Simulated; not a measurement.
# GeH₃ (doublet): trial inputs and their diagnosis

4 inputs are run for GeH₃ (doublet) as typed; the log has to tell whether the result can be used and what must change.

The runs use an electronic-structure code, Gaussian basis; the settings change from run to run.

28 further runs of the same task are left out: 6 for a known fault of the program, 11 that didn't finish, 11 set aside as unsound or not needed. Runs told in other sessions of the task aren't counted.

## (1) The geometry

The geometry is a PBE0/def2-TZVPD stationary point (not a proven minimum) of the parent state, kept for this charge and spin. No spin-orbit coupling is included. The filled d shell of Ge may be among the frozen orbitals whatever the setting's name suggests.

4 atoms, charge 0, spin multiplicity 2.

Atoms are counted from 1 here; the program's logs count them from 0.

Bond lengths: Ge1–H2 1.687 Å, Ge1–H3 1.687 Å, Ge1–H4 1.687 Å. Angles: H2–Ge1–H3 120.0°, H2–Ge1–H4 120.0°, H3–Ge1–H4 120.0°.

As a file:

```xyz
4
GeH3
Ge    0.0000    0.0000    0.0000
H     1.6859    0.0465   -0.0065
H    -0.8832    1.4368    0.0119
H    -0.8027   -1.4833   -0.0054
```

## (2) Attempt 1

Input file in.yaml:

```yaml
crystal:
  periodic: [false, false, false]
  atoms:
    - {symbol: Ge, position_ang: [0.000000, 0.000000, 0.000000]}
    - {symbol: H, position_ang: [1.685905, 0.046488, -0.006500]}
    - {symbol: H, position_ang: [-0.883179, 1.436779, 0.011900]}
    - {symbol: H, position_ang: [-0.802727, -1.483267, -0.005400]}
basis:
  gaussian: {orbitals: cc-pVDZ}
magnetization: {spin_polarized: false, initial_magnetization: 1}
correlation: {active_space: {window: {electrons: 3, orbitals: 3}, places: [1, 2]}}
```

Started as:

```console
$ dft run in.yaml --threads 1 --pin off --events-out ev --progress --plain --max-ram 2393MiB
```

The program printed:

```text
Error: invalid value for `correlation.active_space`: name one of window, places and ras
```

Run time: 0.03 s. Hardware: 1 thread of Arm Neoverse V2, shared host.

**Diagnosis.** The run was refused. The active space is defined twice. Cure: keep one definition.

## (3) Attempt 2

Input file in.yaml:

```yaml
crystal:
  periodic: [false, false, false]
  atoms:
    - {symbol: Ge, position_ang: [0.000000, 0.000000, 0.000000]}
    - {symbol: H, position_ang: [1.685905, 0.046488, -0.006500]}
    - {symbol: H, position_ang: [-0.883179, 1.436779, 0.011900]}
    - {symbol: H, position_ang: [-0.802727, -1.483267, -0.005400]}
basis:
  gaussian: {orbitals: STO-3G}
magnetization: {spin_polarized: false, initial_magnetization: 1}
correlation: {active_space: {ras: {orbitals: [8, 1, 3], electrons: 37, max_holes: 2, max_particles: 2}, fixed_orbitals: true}}
```

Same command.

The program printed:

```text
Functional definition: HF
  name "HF"
  cite "Fock, Z. Phys. 61, 126 (1930) doi:10.1007/BF01340294"
  parent pbe
  exchange = exact_x
  correlation = 0
210 factors; integrals over basis functions are off by at most 1.6e-5 eV
mean field evaluation 1: about -55874.5997 eV, gradient 5.1e0 eV
mean field evaluation 2: about -55874.6016 eV, gradient 5.1e0 eV
mean field evaluation 4: about -55874.7851 eV, gradient 1.5e-1 eV
mean field evaluation 8: about -55874.7853 eV, gradient 1.9e-4 eV
mean field -55874.78525616 eV, -2053.3604848742 hartree, gradient 1.4e-6 eV, S^2 0.750000; 0 other end points of the search recorded, 0 dependent functions left out
reference -55874.78525616 eV, -2053.3604848742 hartree; 18, 17 occupied and 3, 4 virtual orbitals, 210 factors
Error: 37 electrons in 12 orbitals form no window around the highest filled level of the reference
```

Wall time 0.09 s (1 thread of Arm Neoverse V2, shared host).

Diagnosis: The run stopped with an error. The electron count of the restricted space is wrong. To mend it, count the correlated electrons again.

## (4) Attempt 3

Input file in.yaml:

```yaml
crystal:
  periodic: [false, false, false]
  atoms:
    - {symbol: Ge, position_ang: [0.000000, 0.000000, 0.000000]}
    - {symbol: H, position_ang: [1.685905, 0.046488, -0.006500]}
    - {symbol: H, position_ang: [-0.883179, 1.436779, 0.011900]}
    - {symbol: H, position_ang: [-0.802727, -1.483267, -0.005400]}
basis:
  gaussian: {orbitals: aug-cc-pVDZ, point_charges: [{charge: -0.50, position_ang: [5.591, 0.406, -0.441]}]}
magnetization: {spin_polarized: false, initial_magnetization: 1}
correlation: {method: sc_nevpt2, electrons: outside_noble_gas, active_space: {window: {electrons: 3, orbitals: 3}, states: [{multiplicity: 2, weights: [1, 1]}], root: 5}}
```

Launched as before.

The program printed:

```text
Error: the active space averages no state 5, counted from zero
```

Run time: 0.03 s. Hardware: 1 thread of Arm Neoverse V2, shared host.

Diagnosis: The run was refused. The root asked for lies beyond the states averaged. Cure: average more states or name a lower root.

## (5) Attempt 4

Input file in.yaml:

```yaml
crystal:
  periodic: [false, false, false]
  atoms:
    - {symbol: Ge, position_ang: [0.000000, 0.000000, 0.000000]}
    - {symbol: H, position_ang: [1.685905, 0.046488, -0.006500]}
    - {symbol: H, position_ang: [-0.883179, 1.436779, 0.011900]}
    - {symbol: H, position_ang: [-0.802727, -1.483267, -0.005400]}
basis:
  gaussian: {orbitals: STO-3G}
magnetization: {spin_polarized: false, initial_magnetization: 1}
hamiltonian: {xc: {name: PBE}}
correlation: {method: sc_nevpt2, electrons: outside_noble_gas}
scf: {omitted_lower_state_checks: [cluster_reference]}
```

Launched as before.

The program printed:

```text
Error: this correlation method needs an active space: name one as the reference
```

Run time: 0.03 s. Hardware: 1 thread of Arm Neoverse V2, shared host.

Diagnosis: The run was refused. This method needs an active space and has none. Cure: add an active_space block.

## (6) Summary

```
attempt                    level                ended                                                cause    time
      1      CASSCF(3,3)/cc-pVDZ              refused                    the active space is defined twice  0.03 s
      2              CISD/STO-3G  stopped by an error  the electron count of the restricted space is wrong  0.09 s
      3  NEVPT2(3,3)/aug-cc-pVDZ              refused   the root asked for lies beyond the states averaged  0.03 s
      4       'sc_nevpt2'/STO-3G              refused       this method needs an active space and has none  0.03 s
```

3 refused, 1 stopped by an error.
